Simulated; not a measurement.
# NbC: response to strain

Aim: deform NbC (equal xx and yy strain of +2 %) and compute stress, forces and field gradients with LAPW, PAW and all-electron datasets made for the crystal.

Program: an electronic-structure code. Level of theory: DFT PBEsol, scalar-relativistic. These are calculated values, not measurements.

### 1 The system as given

It takes space group Fm-3m (No. 225, cubic). The conventional cell has a = 4.400 Å, b = 4.400 Å, c = 4.400 Å, α = 90.00°, β = 90.00°, γ = 90.00°. Nb (site symmetry m-3m) is surrounded by 6 C at 2.20 Å. Around C (site symmetry m-3m) lie 6 Nb at 2.20 Å.

Coordinates:

```cif
data_structure
_symmetry_space_group_name_H-M 'P 1'
_symmetry_Int_Tables_number 1
_cell_length_a 3.1113
_cell_length_b 3.1113
_cell_length_c 3.1113
_cell_angle_alpha 60.000
_cell_angle_beta 60.000
_cell_angle_gamma 60.000
_cell_volume 21.30
loop_
_atom_site_label
_atom_site_type_symbol
_atom_site_fract_x
_atom_site_fract_y
_atom_site_fract_z
_atom_site_occupancy
Nb1 Nb 0.00000 0.00000 0.00000 1
C1 C 0.50000 0.50000 0.50000 1
```

Atoms are numbered in the order of the input: Nb1, C2.

### 2 The deformed structure

Space group Fm-3m before, I4/mmm after.

### 3 Full-potential LAPW

input.yaml

```yaml
crystal:
  lattice:
    - [0.0, 2.244, 2.2]
    - [2.244, 0.0, 2.2]
    - [2.244, 2.244, 0.0]
  atoms:
    - { symbol: Nb, position: [0.0, 0.0, 0.0] }
    - { symbol: C, position: [0.5, 0.5, 0.5] }
kpoints:
  mp_grid: { grid: [14, 14, 14] }
  band_path:
    path:
      - [0.0, 0.0, 0.0]
      - [0.0, 0.5, 0.5]
      - [0.25, 0.75, 0.5]
      - [0.0, 0.5, 0.0]
      - [0.0, 0.0, 0.0]
      - [0.5, 0.5, 0.0]
      - [0.38005, 0.61995, 0.0]
      - [-0.38005, 0.38005, 0.0]
      - [0.0, 0.0, 0.0]
    npoints: 5
scf:
  occupations: { method: fermi_dirac, width: 0.08 }
hamiltonian:
  xc: pbesol
  pseudopotentials: { kind: all_electron, lapw: { basis_error: 0.00025 } }
output:
  forces: true
  stress: true
  eigenvalues: true
```

Command:

```sh
> dft run input.yaml --threads 1 --pin off --max-ram 3072MiB --backend cpu --events-out ev --progress --plain --runs-dir out
```

The log of the run, shortened:

```text
LAPW: plane waves up to 9.515 Å⁻¹, error target 2.5e-4 eV per atom; small_component_spin mean_spin; C in spheres of 0.974 Å, 6 of its electrons in bands, Dirac shells []; Nb in spheres of 1.226 Å, 31 of its electrons in bands, Dirac shells []
[...]
Pseudopotentials: kind: all_electron
Pseudopotential: Nb, LAPW, valence charge 31, Koelling and Harmon's equation, gaussian nucleus
Pseudopotential: C, LAPW, valence charge 6, Koelling and Harmon's equation, gaussian nucleus
Functional definition: PBEsol
[...]
Crystal: 2 atoms, lattice volume = 22.156 Å³
Basis set: ecut = 344.96573929642216 eV, 331 PW (Γ), exchange–correlation at level 2
Bands: 23, of which v1, the nominal top of the filled ones, is band 19 counted from 1 (18 counted from 0)
Symmetry: 16 space group operations
Space group: I4/mmm (ITA 139), of the structure as read, at distance tolerance 2.8e-5 Å
k-points: 244 of 2744
[...]
SCF iter   1: F=—  HF=-104926.361519 eV  |F-HF|=—  |Δ(HF+E_count)|=         —  Δρ=1.77e-1  dr2=9.17e0  ethr=2.48e-2  ⟨swp⟩=2.0  Hψ=35759  notcnv=0
[...]
the basis was enlarged: its passes take 231.8 KiB over the memory plan, 1 of 1 planned eigensolver slots
[...]
SCF iter  10: F=-104922.765697 eV  HF=-104922.765697 eV  |F-HF|=3.86e-9  |Δ(HF+E_count)|=   4.82e-8  Δρ=6.06e-6  dr2=8.75e-9  ethr=5.18e-10  ⟨swp⟩=2.0  Hψ=18274  notcnv=0
[...]
NSCF: frozen V_eff on 41 k-points
SCF converged after 10 iterations
Free energy (F): -104922.765697 eV
[...]
E sigma→0 (E₀):  -104922.758411 eV
Entropy (-TS):   -0.014573 eV (-7.287 meV/atom)
Fermi energy:    20.693036 eV
[...]
--- Forces (eV/Å), atoms counted from 1 ---
  atom   1  Nb    -0.00000000     0.00000000     0.00000000
  atom   2  C      0.00000000    -0.00000000    -0.00000000
[...]
--- Stress (GPa, compression-positive) ---
       -5.530278       0.000000      -0.000000
        0.000000      -5.530278      -0.000000
       -0.000000      -0.000000       6.330134
  P = ⅓ Tr σ = -1.5768 GPa (-15.768 kbar)
--- Band table (eV; the first three rows and the last of 244) ---
[...]
```

Wall time 60 s (1 thread of Intel Xeon Platinum 8488C (Sapphire Rapids), shared host); peak memory 0.9 GiB.

Read from it: pressure -1.58 GPa; no gap.

### 4 Frozen-core PAW

input.yaml

```yaml
crystal:
  lattice:
    - [0.0, 2.244, 2.2]
    - [2.244, 0.0, 2.2]
    - [2.244, 2.244, 0.0]
  atoms:
    - { symbol: Nb, position: [0.0, 0.0, 0.0] }
    - { symbol: C, position: [0.5, 0.5, 0.5] }
kpoints:
  mp_grid: { grid: [14, 14, 14] }
scf:
  occupations: { method: fermi_dirac, width: 0.08 }
hamiltonian:
  xc: pbesol
  pseudopotentials: { kind: paw }
output:
  forces: true
  stress: true
  eigenvalues: true
  efg: { contact_densities: true }
```

Command:

```sh
> dft run input.yaml --threads 1 --pin off --max-ram 3072MiB --backend cpu --events-out ev --progress --plain --runs-dir out
```

The log of the run, shortened:

```text
Nb: output.efg is read without spin–orbit coupling, which moves field gradients at and beside such atoms by some per cent and up to a factor of two; PAW files take it under magnetization.noncollinear and magnetization.spin_orbit
[...]
Pseudopotentials: kind: paw
Pseudopotential: Nb, paw, valence charge 13, recommended cutoff 420 eV (normal)
Pseudopotential: C, paw, valence charge 4, recommended cutoff 420 eV (normal)
Functional definition: PBEsol
[...]
Crystal: 2 atoms, lattice volume = 22.156 Å³
Basis set: ecut = 420 eV, 427 PW (Γ), exchange–correlation on 48×48×48 points (8 copies of the dense FFT grid, shifted against one another)
Bands: 13, of which v1, the nominal top of the filled ones, is band 9 counted from 1 (8 counted from 0)
Symmetry: 16 space group operations
Space group: I4/mmm (ITA 139), of the structure as read, at distance tolerance 2.8e-5 Å
k-points: 244 of 2744
[...]
  atom   1  Nb     0.00000000     0.00000000     0.00000000
  atom   2  C      0.00000000    -0.00000000    -0.00000000
[...]
--- Stress (GPa, compression-positive) ---
       -5.491034       0.000000      -0.000000
        0.000000      -5.491034      -0.000000
       -0.000000      -0.000000       6.382127
  P = ⅓ Tr σ = -1.5333 GPa (-15.333 kbar)
--- PAW observables at the nuclei: V_zz in 10²¹ V/m², potentials from the cell's mean, atoms counted from 1 ---
  atom   1  Nb V_zz =    -3.703971   η = 0.0000   by run symmetry: allowed
            electrostatic potential = -6144.513317 V   contact ρ = 540032.505296 e/Å³
  atom   2  C  V_zz =    -0.310545   η = 0.0000   by run symmetry: allowed
            electrostatic potential = -426.349644 V   contact ρ = 862.123680 e/Å³
--- Band table (eV; the first three rows and the last of 244) ---
  k-point 0: bands = ["-36.7598", "-12.5068", "-12.5068", "-12.5045", "5.3761", "17.4181", "17.4181", "17.6332", "18.5772", "18.5772", "18.6939", "19.0785", "19.2803", "26.5585", "28.6985", "40.8931", "41.3491"]
[...]
```

Run time: 7.3 s. Hardware: 1 thread of Intel Xeon Platinum 8488C (Sapphire Rapids), shared host; peak memory 0.45 GiB.

Result: pressure -1.53 GPa; no gap; Vzz Nb1 -3.70 (η = 0.00), C2 -0.31 (η = 0.00) (10²¹ V/m²).

### 5 Datasets made for this crystal

input.yaml: that of step 4 with these lines changed.

```diff
@@ -14,3 +14,3 @@
   xc: pbesol
-  pseudopotentials: { kind: paw }
+  pseudopotentials: { kind: all_electron, datasets: crystal }
 output:
```

Command:

```sh
> dft run input.yaml --threads 1 --pin off --max-ram 3072MiB --backend cpu --events-out ev --progress --plain --runs-dir out
```

The log of the run, shortened:

```text
[...]
band count auto-derived: 15 (N_el = 17.0; filled up to band 9; 13 by the electrons, moments and atoms)
Nb: output.efg is read without spin–orbit coupling, which moves field gradients at and beside such atoms by some per cent and up to a factor of two; PAW files take it under magnetization.noncollinear and magnetization.spin_orbit
[...]
Pseudopotentials: kind: all_electron
Pseudopotential: Nb, paw, valence charge 13, recommended cutoff 340 eV (normal), Koelling and Harmon's equation, gaussian nucleus
Pseudopotential: C, paw, valence charge 4, recommended cutoff 340 eV (normal), Koelling and Harmon's equation, gaussian nucleus
Functional definition: PBEsol
[...]
Crystal: 2 atoms, lattice volume = 22.156 Å³
Basis set: ecut = 340 eV, 331 PW (Γ), exchange–correlation on 40×40×40 points (8 copies of the dense FFT grid, shifted against one another)
[...]
--- Forces (eV/Å), atoms counted from 1 ---
  atom   1  Nb     0.00000000     0.00000000     0.00000000
  atom   2  C      0.00000000    -0.00000000     0.00000000
[...]
--- Stress (GPa, compression-positive) ---
       -5.530108       0.000000      -0.000000
        0.000000      -5.530108      -0.000000
       -0.000000      -0.000000       6.329637
  P = ⅓ Tr σ = -1.5769 GPa (-15.769 kbar)
--- PAW observables at the nuclei: V_zz in 10²¹ V/m², potentials from the cell's mean, atoms counted from 1 ---
  atom   1  Nb V_zz =    -3.815858   η = -0.0000   by run symmetry: allowed
            electrostatic potential = -6142.692396 V   contact ρ = 540087.349954 e/Å³
  atom   2  C  V_zz =    -0.311408   η = 0.0000   by run symmetry: allowed
            electrostatic potential = -425.578850 V   contact ρ = 862.271440 e/Å³
--- Band table (eV; the first three rows and the last of 244) ---
  k-point 0: bands = ["-34.9289", "-10.6721", "-10.6721", "-10.6696", "7.2073", "19.2485", "19.2485", "19.4639", "20.4070", "20.4070", "20.5230", "20.9072", "21.1088", "28.4023"]
[...]
```

Wall time 21 s (1 thread of Intel Xeon Platinum 8488C (Sapphire Rapids), shared host); peak memory 0.66 GiB.

In short: pressure -1.58 GPa; no gap; Vzz Nb1 -3.82 (η = 0.00), C2 -0.31 (η = 0.00) (10²¹ V/m²).

### 6 Stress and forces compared

Stress (GPa, compression positive):

| method | xx | yy | zz | yz | xz | xy |
| --- | --- | --- | --- | --- | --- | --- |
| LAPW | -5.53 | -5.53 | 6.33 | 0.00 | 0.00 | 0.00 |
| PAW | -5.49 | -5.49 | 6.38 | 0.00 | 0.00 | 0.00 |
| crystal datasets | -5.53 | -5.53 | 6.33 | 0.00 | 0.00 | 0.00 |

| method | pressure (GPa) | Vzz Nb1 (10²¹ V/m²) | Vzz C2 (10²¹ V/m²) | SCF cycles, all passes |
| --- | --- | --- | --- | --- |
| LAPW | -1.58 | – | – | 10 |
| PAW | -1.53 | -3.70 | -0.31 | 6 |
| crystal datasets | -1.58 | -3.82 | -0.31 | 9 |

### 7 Results

| quantity | value |
| --- | --- |
| pressure | LAPW -1.58, PAW -1.53, crystal datasets -1.58 GPa |
| largest shear or deviatoric stress (LAPW) | 7.91 GPa |

What this shows: The largest part of the stress beyond the pressure is 7.91 GPa in size, in the zz component; the atoms are carried along and not relaxed. No run of the undeformed cell stands beside it, so the pressure holds what the given cell had before the change. PAW: stress within 0.05 GPa of LAPW. Crystal datasets: stress within 0.01 GPa of LAPW.
